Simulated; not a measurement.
# GaPHS (doublet): PBE0, B3LYP over a scan of the distance P1–Ga2, cc-pVDZ

Aim: run GaPHS (doublet) with these functionals over a scan of the distance P1–Ga2, and hold them against the top wave-function level at the same points.

Computed with an electronic-structure code, Gaussian basis. Level: cc-pVDZ, all electrons in the functionals.

Plan: PBE0, B3LYP, at 1.777 Å; 2.070 Å; 2.268 Å; 2.539 Å; 2.772 Å; 3.087 Å; 3.629 Å; 4.096 Å; 4.966 Å; 6.231 Å; 7.550 Å.

49 further runs of the same task are left out: 7 for a known fault of the program, 4 for a mislabelled method, 30 that didn't finish, 8 set aside as unsound or not needed.

## (1) The system

The geometry derives from a PBE0/def2-TZVP stationary point (not a proven minimum). One bond is set to the value named and the two fragments are kept rigid. No spin-orbit coupling is included. The filled d shell of Ga may be among the frozen orbitals whatever the setting's name suggests; the logs give the count.

4 atoms, charge 0, spin multiplicity 2.

Atoms are counted from 1 here; the program's logs count them from 0.

Bond lengths: P1–Ga2 2.268 Å, P1–H4 1.428 Å, Ga2–S3 2.019 Å. Angles: Ga2–P1–H4 89.2°, P1–Ga2–S3 178.3°.

No dispersion term is added. B3LYP takes the VWN-RPA correlation.

The geometry shown and the zero of energy belong to the point 2.268 Å. The yardstick, UCCSDT(Q), and other wave-function levels (R restricted, U unrestricted, valence and pair active spaces) come from earlier runs.

## (2) PBE0, 1.777 Å

in.yaml

```yaml
crystal:
  periodic: [false, false, false]
  atoms:
    - {symbol: P, position_ang: [-0.000002, -0.390856, 1.384901]}
    - {symbol: Ga, position_ang: [0.000008, -0.328445, -0.391003]}
    - {symbol: S, position_ang: [-0.000005, -0.317080, -2.410052]}
    - {symbol: H, position_ang: [-0.000001, 1.036381, 1.416154]}
basis:
  gaussian: {orbitals: cc-pVDZ}
magnetization: {spin_polarized: true, initial_magnetization: 1}
hamiltonian: {xc: {name: PBE0}}
output: {orbitals: {seedname: orbitals}}
```

Run with:

```bash
dft run in.yaml --threads 1 --pin off --events-out ev --progress --plain --max-ram 2393MiB
```

Log (excerpt; [...] marks lines left out):

```text
Functional definition: PBE0
  name "PBE0"
  cite "Adamo & Barone, J. Chem. Phys. 110, 6158 (1999) doi:10.1063/1.478522"
  cite "Perdew, Burke & Ernzerhof, Phys. Rev. Lett. 77, 3865 (1996) doi:10.1103/PhysRevLett.77.3865"
  parent pbe
[...]
752 factors; integrals over basis functions are off by at most 1.3e-3 eV
[...]
mean field -72500.92569841 eV, -2664.3598765240 hartree, gradient 1.4e-5 eV, S^2 0.771149; 2 other end points of the search recorded, 0 dependent functions left out
reference -72500.92572212 eV, -2664.3598773955 hartree; 32, 31 occupied and 36, 37 virtual orbitals, 752 factors
Total energy: -72500.92572212 eV, -2664.3598773955 hartree
```

It took 6.5 s on 1 thread of Arm Neoverse V1, shared host.

From the report: ⟨S²⟩ of the determinant 0.771 (pure doublet: 0.75).

## (3) PBE0, 2.070 Å

in.yaml

```yaml
crystal:
  periodic: [false, false, false]
  atoms:
    - {symbol: P, position_ang: [-0.000002, -0.396001, 1.531310]}
    - {symbol: Ga, position_ang: [0.000008, -0.323300, -0.537412]}
    - {symbol: S, position_ang: [-0.000005, -0.311935, -2.556461]}
    - {symbol: H, position_ang: [-0.000001, 1.031236, 1.562563]}
basis:
  gaussian: {orbitals: cc-pVDZ}
magnetization: {spin_polarized: true, initial_magnetization: 1}
hamiltonian: {xc: {name: PBE0}}
output: {forces: true, orbitals: {seedname: orbitals}}
```

The command is unchanged.

Log:

```text
Functional definition: PBE0
  name "PBE0"
  cite "Adamo & Barone, J. Chem. Phys. 110, 6158 (1999) doi:10.1063/1.478522"
  cite "Perdew, Burke & Ernzerhof, Phys. Rev. Lett. 77, 3865 (1996) doi:10.1103/PhysRevLett.77.3865"
  parent pbe
  parameter a = 0.25
  parameter kappa = 0.804
  parameter beta = 0.06672455060314922
  exchange = (1 - a)*pbe_x(kappa = kappa, mu = beta*pi^2/3) + a*exact_x
  correlation = pbe_c(beta = beta)
753 factors; integrals over basis functions are off by at most 1.3e-3 eV
mean field evaluation 1: about -72500.9247 eV, gradient 1.8e1 eV
mean field evaluation 2: about -72481.8287 eV, gradient 5.2e1 eV
mean field evaluation 4: about -72503.1855 eV, gradient 3.2e0 eV
mean field evaluation 8: about -72503.3278 eV, gradient 3.3e-1 eV
mean field evaluation 16: about -72503.3295 eV, gradient 5.6e-4 eV
mean field -72503.32954749 eV, -2664.4482163486 hartree, gradient 6.7e-5 eV, S^2 0.768475; 2 other end points of the search recorded, 0 dependent functions left out
the calculation of the forces begins
reference -72503.32957134 eV, -2664.4482172247 hartree; 32, 31 occupied and 36, 37 virtual orbitals, 753 factors
Total energy: -72503.32957134 eV, -2664.4482172247 hartree
Atom 0 at    -0.000002    -0.396001     1.531310 Å, force    -0.000009    -0.375106     3.230125 eV/Å
Atom 1 at     0.000008    -0.323300    -0.537412 Å, force     0.000004     0.094594    -2.726662 eV/Å
Atom 2 at    -0.000005    -0.311935    -2.556461 Å, force     0.000004     0.001733    -0.538080 eV/Å
Atom 3 at    -0.000001     1.031236     1.562563 Å, force     0.000000     0.278779     0.034617 eV/Å
Dipole moment:     0.000006     0.114469     0.631327 e Å
```

Run time: 6.5 s. Hardware: 1 thread of Arm Neoverse V1, shared host.

From the report: ⟨S²⟩ of the determinant 0.768 (pure doublet: 0.75).

## (4) PBE0, 2.268 Å

in.yaml

```yaml
crystal:
  periodic: [false, false, false]
  atoms:
    - {symbol: P, position_ang: [-0.000003, -0.399478, 1.630239]}
    - {symbol: Ga, position_ang: [0.000009, -0.319823, -0.636341]}
    - {symbol: S, position_ang: [-0.000004, -0.308458, -2.655390]}
    - {symbol: H, position_ang: [-0.000002, 1.027759, 1.661492]}
basis:
  gaussian: {orbitals: cc-pVDZ}
magnetization: {spin_polarized: true, initial_magnetization: 1}
hamiltonian: {xc: {name: PBE0}}
output: {forces: true, orbitals: {seedname: orbitals}}
```

Same command.

Log:

```text
Functional definition: PBE0
  name "PBE0"
  cite "Adamo & Barone, J. Chem. Phys. 110, 6158 (1999) doi:10.1063/1.478522"
  cite "Perdew, Burke & Ernzerhof, Phys. Rev. Lett. 77, 3865 (1996) doi:10.1103/PhysRevLett.77.3865"
  parent pbe
  parameter a = 0.25
  parameter kappa = 0.804
  parameter beta = 0.06672455060314922
  exchange = (1 - a)*pbe_x(kappa = kappa, mu = beta*pi^2/3) + a*exact_x
  correlation = pbe_c(beta = beta)
754 factors; integrals over basis functions are off by at most 9.6e-4 eV
mean field evaluation 1: about -72501.0836 eV, gradient 1.8e1 eV
mean field evaluation 2: about -72476.7599 eV, gradient 5.7e1 eV
mean field evaluation 4: about -72503.5036 eV, gradient 2.9e0 eV
mean field evaluation 8: about -72503.6284 eV, gradient 1.5e-1 eV
mean field evaluation 16: about -72503.6288 eV, gradient 7.0e-4 eV
mean field -72503.62880056 eV, -2664.4592136959 hartree, gradient 6.3e-5 eV, S^2 0.760305; 0 other end points of the search recorded, 0 dependent functions left out
the calculation of the forces begins
reference -72503.62882452 eV, -2664.4592145763 hartree; 32, 31 occupied and 36, 37 virtual orbitals, 754 factors
Total energy: -72503.62882452 eV, -2664.4592145763 hartree
Atom 0 at    -0.000003    -0.399478     1.630239 Å, force     0.000006    -0.281421     0.124074 eV/Å
Atom 1 at     0.000009    -0.319823    -0.636341 Å, force    -0.000012    -0.009143     0.172412 eV/Å
Atom 2 at    -0.000004    -0.308458    -2.655390 Å, force     0.000006     0.006019    -0.309265 eV/Å
Atom 3 at    -0.000002     1.027759     1.661492 Å, force     0.000000     0.284545     0.012780 eV/Å
Dipole moment:     0.000006     0.111297     0.752035 e Å
```

Wall time 6.5 s (1 thread of Arm Neoverse V1, shared host).

From the report: ⟨S²⟩ of the determinant 0.760 (pure doublet: 0.75).

## (5) PBE0, 2.539 Å

in.yaml

```yaml
crystal:
  periodic: [false, false, false]
  atoms:
    - {symbol: P, position_ang: [-0.000004, -0.404237, 1.765666]}
    - {symbol: Ga, position_ang: [0.000010, -0.315064, -0.771768]}
    - {symbol: S, position_ang: [-0.000003, -0.303699, -2.790817]}
    - {symbol: H, position_ang: [-0.000003, 1.023000, 1.796919]}
basis:
  gaussian: {orbitals: cc-pVDZ}
magnetization: {spin_polarized: true, initial_magnetization: 1}
hamiltonian: {xc: {name: PBE0}}
output: {forces: true, orbitals: {seedname: orbitals}}
```

The command is unchanged.

Log:

```text
Functional definition: PBE0
  name "PBE0"
  cite "Adamo & Barone, J. Chem. Phys. 110, 6158 (1999) doi:10.1063/1.478522"
  cite "Perdew, Burke & Ernzerhof, Phys. Rev. Lett. 77, 3865 (1996) doi:10.1103/PhysRevLett.77.3865"
  parent pbe
  parameter a = 0.25
  parameter kappa = 0.804
  parameter beta = 0.06672455060314922
  exchange = (1 - a)*pbe_x(kappa = kappa, mu = beta*pi^2/3) + a*exact_x
  correlation = pbe_c(beta = beta)
754 factors; integrals over basis functions are off by at most 9.6e-4 eV
mean field evaluation 1: about -72500.7644 eV, gradient 1.8e1 eV
mean field evaluation 2: about -72472.3177 eV, gradient 6.1e1 eV
mean field evaluation 4: about -72503.2345 eV, gradient 3.3e0 eV
mean field evaluation 8: about -72503.3796 eV, gradient 1.3e-1 eV
mean field evaluation 16: about -72503.3799 eV, gradient 1.5e-3 eV
mean field -72503.37988607 eV, -2664.4500662573 hartree, gradient 3.1e-5 eV, S^2 0.757720; 0 other end points of the search recorded, 0 dependent functions left out
the calculation of the forces begins
reference -72503.37991070 eV, -2664.4500671622 hartree; 32, 31 occupied and 36, 37 virtual orbitals, 754 factors
Total energy: -72503.37991070 eV, -2664.4500671622 hartree
Atom 0 at    -0.000004    -0.404237     1.765666 Å, force     0.000015    -0.242188    -1.639104 eV/Å
Atom 1 at     0.000010    -0.315064    -0.771768 Å, force    -0.000021    -0.063211     1.972628 eV/Å
Atom 2 at    -0.000003    -0.303699    -2.790817 Å, force     0.000006     0.009986    -0.319769 eV/Å
Atom 3 at    -0.000003     1.023000     1.796919 Å, force     0.000001     0.295413    -0.013754 eV/Å
Dipole moment:     0.000006     0.110220     0.784099 e Å
```

It took 6.5 s on 1 thread of Arm Neoverse V1, shared host.

From the report: ⟨S²⟩ of the determinant 0.758 (pure doublet: 0.75).

From 2.268 Å: +0.249 eV.

## (6) PBE0, 2.772 Å

in.yaml

```yaml
crystal:
  periodic: [false, false, false]
  atoms:
    - {symbol: P, position_ang: [-0.000004, -0.408329, 1.882094]}
    - {symbol: Ga, position_ang: [0.000010, -0.310972, -0.888196]}
    - {symbol: S, position_ang: [-0.000003, -0.299607, -2.907245]}
    - {symbol: H, position_ang: [-0.000003, 1.018908, 1.913347]}
basis:
  gaussian: {orbitals: cc-pVDZ}
magnetization: {spin_polarized: true, initial_magnetization: 1}
hamiltonian: {xc: {name: PBE0}}
output: {orbitals: {seedname: orbitals}}
```

Launched as before.

Log (excerpt; [...] marks lines left out):

```text
Functional definition: PBE0
  name "PBE0"
  cite "Adamo & Barone, J. Chem. Phys. 110, 6158 (1999) doi:10.1063/1.478522"
  cite "Perdew, Burke & Ernzerhof, Phys. Rev. Lett. 77, 3865 (1996) doi:10.1103/PhysRevLett.77.3865"
  parent pbe
[...]
754 factors; integrals over basis functions are off by at most 9.7e-4 eV
[...]
mean field -72502.92800184 eV, -2664.4334598178 hartree, gradient 8.6e-5 eV, S^2 0.762292; 0 other end points of the search recorded, 0 dependent functions left out
reference -72502.92802721 eV, -2664.4334607503 hartree; 32, 31 occupied and 36, 37 virtual orbitals, 754 factors
Total energy: -72502.92802721 eV, -2664.4334607503 hartree
```

Wall time 6 s (1 thread of Arm Neoverse V1, shared host).

From the report: ⟨S²⟩ of the determinant 0.762 (pure doublet: 0.75).

From 2.268 Å: +0.701 eV.

## (7) PBE0, 3.087 Å

in.yaml

```yaml
crystal:
  periodic: [false, false, false]
  atoms:
    - {symbol: P, position_ang: [-0.000005, -0.413861, 2.039497]}
    - {symbol: Ga, position_ang: [0.000011, -0.305440, -1.045599]}
    - {symbol: S, position_ang: [-0.000002, -0.294075, -3.064648]}
    - {symbol: H, position_ang: [-0.000004, 1.013376, 2.070750]}
basis:
  gaussian: {orbitals: cc-pVDZ}
magnetization: {spin_polarized: true, initial_magnetization: 1}
hamiltonian: {xc: {name: PBE0}}
output: {forces: true, orbitals: {seedname: orbitals}}
```

The command is unchanged.

Log:

```text
Functional definition: PBE0
  name "PBE0"
  cite "Adamo & Barone, J. Chem. Phys. 110, 6158 (1999) doi:10.1063/1.478522"
  cite "Perdew, Burke & Ernzerhof, Phys. Rev. Lett. 77, 3865 (1996) doi:10.1103/PhysRevLett.77.3865"
  parent pbe
  parameter a = 0.25
  parameter kappa = 0.804
  parameter beta = 0.06672455060314922
  exchange = (1 - a)*pbe_x(kappa = kappa, mu = beta*pi^2/3) + a*exact_x
  correlation = pbe_c(beta = beta)
754 factors; integrals over basis functions are off by at most 9.7e-4 eV
mean field evaluation 1: about -72499.5365 eV, gradient 1.9e1 eV
mean field evaluation 2: about -72462.0372 eV, gradient 6.8e1 eV
mean field evaluation 4: about -72501.8166 eV, gradient 6.2e0 eV
mean field evaluation 8: about -72502.2518 eV, gradient 1.8e-1 eV
mean field evaluation 16: about -72502.2589 eV, gradient 4.1e-3 eV
mean field evaluation 32: about -72502.1165 eV, gradient 7.5e-1 eV
mean field -72502.25894167 eV, -2664.4088723104 hartree, gradient 1.8e-5 eV, S^2 0.822003; 2 other end points of the search recorded, 0 dependent functions left out
the calculation of the forces begins
reference -72502.25896785 eV, -2664.4088732723 hartree; 32, 31 occupied and 36, 37 virtual orbitals, 754 factors
Total energy: -72502.25896785 eV, -2664.4088732723 hartree
Atom 0 at    -0.000005    -0.413861     2.039497 Å, force     0.000013    -0.251786    -1.979660 eV/Å
Atom 1 at     0.000011    -0.305440    -1.045599 Å, force    -0.000016    -0.070409     2.616638 eV/Å
Atom 2 at    -0.000002    -0.294075    -3.064648 Å, force     0.000002     0.012177    -0.604364 eV/Å
Atom 3 at    -0.000004     1.013376     2.070750 Å, force     0.000001     0.310018    -0.032614 eV/Å
Dipole moment:     0.000005     0.114391     0.781045 e Å
```

Wall time 7.5 s (1 thread of Arm Neoverse V1, shared host).

From the report: ⟨S²⟩ of the determinant 0.822 (pure doublet: 0.75).

From 2.268 Å: +1.370 eV.

## (8) PBE0, 3.629 Å

in.yaml

```yaml
crystal:
  periodic: [false, false, false]
  atoms:
    - {symbol: P, position_ang: [-0.000007, -0.423379, 2.310330]}
    - {symbol: Ga, position_ang: [0.000013, -0.295922, -1.316432]}
    - {symbol: S, position_ang: [0.000000, -0.284557, -3.335481]}
    - {symbol: H, position_ang: [-0.000006, 1.003858, 2.341583]}
basis:
  gaussian: {orbitals: cc-pVDZ}
magnetization: {spin_polarized: true, initial_magnetization: 1}
hamiltonian: {xc: {name: PBE0}}
output: {orbitals: {seedname: orbitals}}
```

The command is unchanged.

Log (excerpt; [...] marks lines left out):

```text
Functional definition: PBE0
  name "PBE0"
  cite "Adamo & Barone, J. Chem. Phys. 110, 6158 (1999) doi:10.1063/1.478522"
  cite "Perdew, Burke & Ernzerhof, Phys. Rev. Lett. 77, 3865 (1996) doi:10.1103/PhysRevLett.77.3865"
  parent pbe
[...]
754 factors; integrals over basis functions are off by at most 9.7e-4 eV
[...]
mean field -72501.51622392 eV, -2664.3815779365 hartree, gradient 1.5e-5 eV, S^2 1.413461; 6 other end points of the search recorded, 0 dependent functions left out
reference -72501.51625099 eV, -2664.3815789313 hartree; 32, 31 occupied and 36, 37 virtual orbitals, 754 factors
Total energy: -72501.51625099 eV, -2664.3815789313 hartree
```

Run time: 19 s. Hardware: 1 thread of Arm Neoverse V1, shared host.

From the report: ⟨S²⟩ of the determinant 1.413 (pure doublet: 0.75). The determinant is far from a pure spin state, so its energy mixes those of several spin states (harmless only where they are near-degenerate, as at dissociation).

From 2.268 Å: +2.113 eV.

(Continued in part 2 of 3.)
